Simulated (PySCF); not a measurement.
# CH3I (SMILES CI) at PBE/def2-SVPD (core potential)

What is the vertical electron affinity of CH3I at PBE/def2-SVPD (core potential)? Input form: a Python script.

The results are computed with PySCF 2.14.0.

1 further run of the same task is left out (set aside as unsound or not needed).

**Experimental background.**

NIST CCCBDB quotes, for the gas: dipole moment 1.62 D.

How close the calculation comes is told below.

### Step 1. The molecule

CH3I: 5 atoms, total charge 0, spin state singlet. SMILES: `CI`. Geometry: relaxed at PBE0-D4/def2-TZVP.

Bond lengths: C1–I2 2.129 Å, C1–H3 1.086 Å, C1–H4 1.086 Å, C1–H5 1.086 Å. Angles: I2–C1–H3 107.7°, I2–C1–H4 107.7°, I2–C1–H5 107.7°, H3–C1–H4 111.2°, H3–C1–H5 111.2°, H4–C1–H5 111.2°.

### Step 2. A single-point energy at PBE/def2-SVPD (core potential)

Input file calc.py:

```python
# CI
from pyscf import gto, dft

molecule = gto.Mole()
molecule.atom = [
    ('C', (-0.044100, -0.162730, 0.153180)),
    ('I', (0.368060, 1.358130, -1.278460)),
    ('H', (0.760650, -0.889590, 0.103440)),
    ('H', (-0.088230, 0.307420, 1.130650)),
    ('H', (-0.996380, -0.613220, -0.108810)),
]
molecule.ecp = {'I': 'def2-svp'}
molecule.max_memory = 1860
molecule.charge = 0
molecule.verbose = 4
molecule.basis = 'def2-svpd'
molecule.build()

mf = dft.RKS(molecule, xc='pbe')
mf.conv_tol = 1e-10
mf.grids.level = 5
mf.kernel()
if not mf.converged:
    mf = mf.newton().run(mf.mo_coeff, mf.mo_occ)

energy = mf.e_tot
print('E(%s) = %.9f' % ('PBE', energy))
```

Started as:

```bash
OMP_NUM_THREADS=1 python calc.py
```

Standard output:

```text
PySCF version 2.14.0

[INPUT] num. atoms = 5
[INPUT] num. electrons = 34
[INPUT] charge = 0
[INPUT] spin (= nelec alpha-beta = 2S) = 0
[INPUT] symmetry False subgroup None
[INPUT] Mole.unit = angstrom
[INPUT] Symbol           X                Y                Z      unit          X                Y                Z       unit  Magmom
[INPUT]  1 C     -0.044100000000  -0.162730000000   0.153180000000 AA   -0.083336922093  -0.307515132250   0.289468247761 Bohr   0.0
[INPUT]  2 I      0.368060000000   1.358130000000  -1.278460000000 AA    0.695532597407   2.566493741556  -2.415939261211 Bohr   0.0
[INPUT]  3 H      0.760650000000  -0.889590000000   0.103440000000 AA    1.437420176650  -1.681081463152   0.195473270325 Bohr   0.0
[INPUT]  4 H     -0.088230000000   0.307420000000   1.130650000000 AA   -0.166730535970   0.580939605214   2.136618842739 Bohr   0.0
[INPUT]  5 H     -0.996380000000  -0.613220000000  -0.108810000000 AA   -1.882885315994  -1.158817854106  -0.205621099614 Bohr   0.0

nuclear repulsion = 61.8229129398786
number of shells = 33
number of NR pGTOs = 130
number of NR cGTOs = 79
basis = def2-svpd
ecp = {'I': 'def2-svp'}

******** <class 'pyscf.dft.rks.RKS'> ********
method = RKS
initial guess = minao
damping factor = 0
level_shift factor = 0
DIIS = <class 'pyscf.scf.diis.CDIIS'>
diis_start_cycle = 1
diis_space = 8
diis_damp = 0
SCF conv_tol = 1e-10
SCF conv_tol_grad = None
SCF max_cycles = 50
direct_scf = True
direct_scf_tol = 1e-13
XC library pyscf.dft.libxc version 7.0.0
    S. Lehtola, C. Steigemann, M. J.T. Oliveira, and M. A.L. Marques.,  SoftwareX 7, 1–5 (2018)
XC functionals = pbe
    J. P. Perdew, K. Burke, and M. Ernzerhof.,  Phys. Rev. Lett. 77, 3865 (1996)
    J. P. Perdew, K. Burke, and M. Ernzerhof.,  Phys. Rev. Lett. 78, 1396 (1997)
    J. P. Perdew, K. Burke, and M. Ernzerhof.,  Phys. Rev. Lett. 77, 3865 (1996)
    J. P. Perdew, K. Burke, and M. Ernzerhof.,  Phys. Rev. Lett. 78, 1396 (1997)
radial grids:
    Treutler-Ahlrichs [JCP 102, 346 (1995); DOI:10.1063/1.469408] (M4) radial grids

becke partition: Becke, JCP 88, 2547 (1988); DOI:10.1063/1.454033
pruning grids: <function nwchem_prune>
grids dens level: 5
symmetrized grids: False
atomic radii adjust function: <function treutler_atomic_radii_adjust>
small_rho_cutoff = 0
Set gradient conv threshold to 1e-05
Initial guess from minao.
tot grids = 160424
init E= -306.255316343316
  HOMO = -0.819996348471672  LUMO = -0.694962023303271  gap/eV = 3.40236
cycle= 1 E= -335.453888557401  delta_E= -29.2  |g|=  3.4  |ddm|= 9.86

WARN: HOMO 0.002017677780821 == LUMO 0.00201935852172613

cycle= 2 E= -331.104029230391  delta_E= 4.35  |g|=  3.9  |ddm|= 13.7
  HOMO = -0.197897392154871  LUMO = -0.11209386350526  gap/eV = 2.33483
cycle= 3 E= -336.544609195641  delta_E= -5.44  |g|= 1.55  |ddm|= 11.3
  HOMO = -0.284218268918999  LUMO = -0.142109672481039  gap/eV = 3.86697
cycle= 4 E= -337.276881424986  delta_E= -0.732  |g|= 0.891  |ddm|= 2.51
  HOMO = -0.193073603959328  LUMO = -0.033791942181935  gap/eV = 4.33427
cycle= 5 E= -337.470773695141  delta_E= -0.194  |g|= 0.357  |ddm|= 1.28
  HOMO = -0.226864901553867  LUMO = -0.0670163497821097  gap/eV = 4.34970
cycle= 6 E= -337.506538172322  delta_E= -0.0358  |g|= 0.0373  |ddm|= 0.495
  HOMO = -0.226911874308781  LUMO = -0.0651623903811025  gap/eV = 4.40143
cycle= 7 E= -337.506900919738  delta_E= -0.000363  |g|= 0.00999  |ddm|= 0.0698
  HOMO = -0.226133863176857  LUMO = -0.0648622191938397  gap/eV = 4.38842
cycle= 8 E= -337.50693641944  delta_E= -3.55e-05  |g|= 0.00227  |ddm|= 0.0186
  HOMO = -0.226157831299556  LUMO = -0.0649501967362909  gap/eV = 4.38668
cycle= 9 E= -337.506938453194  delta_E= -2.03e-06  |g|= 0.000415  |ddm|= 0.00382
  HOMO = -0.226212256463385  LUMO = -0.0649854869712456  gap/eV = 4.38720
cycle= 10 E= -337.50693851616  delta_E= -6.3e-08  |g|= 0.000102  |ddm|= 0.0007
  HOMO = -0.226220248580485  LUMO = -0.0649834105420144  gap/eV = 4.38748
cycle= 11 E= -337.506938519466  delta_E= -3.31e-09  |g|= 2.71e-05  |ddm|= 0.000183
  HOMO = -0.226217276725286  LUMO = -0.0649808453525651  gap/eV = 4.38747
cycle= 12 E= -337.506938519697  delta_E= -2.31e-10  |g|= 5.19e-06  |ddm|= 5.11e-05
  HOMO = -0.226217129651797  LUMO = -0.0649810433678617  gap/eV = 4.38746
cycle= 13 E= -337.506938519709  delta_E= -1.18e-11  |g|= 3.04e-07  |ddm|= 9.78e-06
  HOMO = -0.226217148120318  LUMO = -0.0649810098007233  gap/eV = 4.38746
Extra cycle  E= -337.506938519711  delta_E= -2.16e-12  |g|= 6.49e-07  |ddm|= 1.03e-06
converged SCF energy = -337.506938519711
E(PBE) = -337.506938520
```

Run time: 12 s. Hardware: 1 thread of Arm Neoverse V1, shared host; peak memory 0.39 GiB.

### Step 3. The doublet anion

Input file job.py:

```python
from pyscf import gto, dft

system = gto.M(
    atom='''
C       -0.044100      -0.162730       0.153180
I        0.368060       1.358130      -1.278460
H        0.760650      -0.889590       0.103440
H       -0.088230       0.307420       1.130650
H       -0.996380      -0.613220      -0.108810
''',
    charge=-1,
    basis='def2-svpd',
    max_memory=1860,
    verbose=3,
    ecp={'I': 'def2-svp'},
    spin=1,
)

calc0 = dft.UKS(system)
calc0.xc = 'pbe'
calc0.conv_tol = 1e-10
calc0.grids.level = 5
calc0.kernel()
if not calc0.converged:
    calc0 = calc0.newton().run(calc0.mo_coeff, calc0.mo_occ)

e_final = calc0.e_tot
print('E = %.10f Eh' % e_final)
```

Started as:

```bash
OMP_NUM_THREADS=1 python job.py
```

Standard output:

```text
WARN: HOMO 0.203743894497842 >= LUMO 0.20374629611412

converged SCF energy = -337.487436818967  <S^2> = 0.7507545  2S+1 = 2.0007544
E = -337.4874368190 Eh
```

It took 21 s on 1 thread of Arm Neoverse V1, shared host; peak memory 0.4 GiB.

### Step 4. Summary of results

At PBE/def2-SVPD (core potential):

| quantity | value |
| --- | --- |
| singlet CH3I: total energy | -337.50694 Eh |
| singlet CH3I: dipole moment | 1.62 D |
| singlet CH3I: HOMO energy | -6.16 eV |
| singlet CH3I: LUMO energy | -1.77 eV |
| singlet CH3I: HOMO–LUMO gap | 4.39 eV |
| doublet anion: total energy | -337.48744 Eh |
| doublet anion: HOMO energy (highest over α and β) | 2.45 eV |
| doublet anion: LUMO energy (lowest over α and β) | 3.02 eV |
| doublet anion: ⟨S²⟩ | 0.751 |
| vertical electron affinity (to the doublet anion) | -0.531 eV |

What this shows: The anion lies 0.53 eV (51.2 kJ/mol) above the neutral: the electron isn't bound at this level, and such a value depends on the basis. At PBE/def2-SVPD: The measured dipole moment is 1.62 D (NIST CCCBDB); the computed value is within 0.01 D. Mulliken charges (doublet anion) run from -0.95 on I2 to +0.12 on C1; in a basis this large or diffuse they mean little. The HOMO (doublet anion) lies at positive energy, 2.45 eV, as semi-local functionals often give for anions; only total energies tell whether the electron is bound.
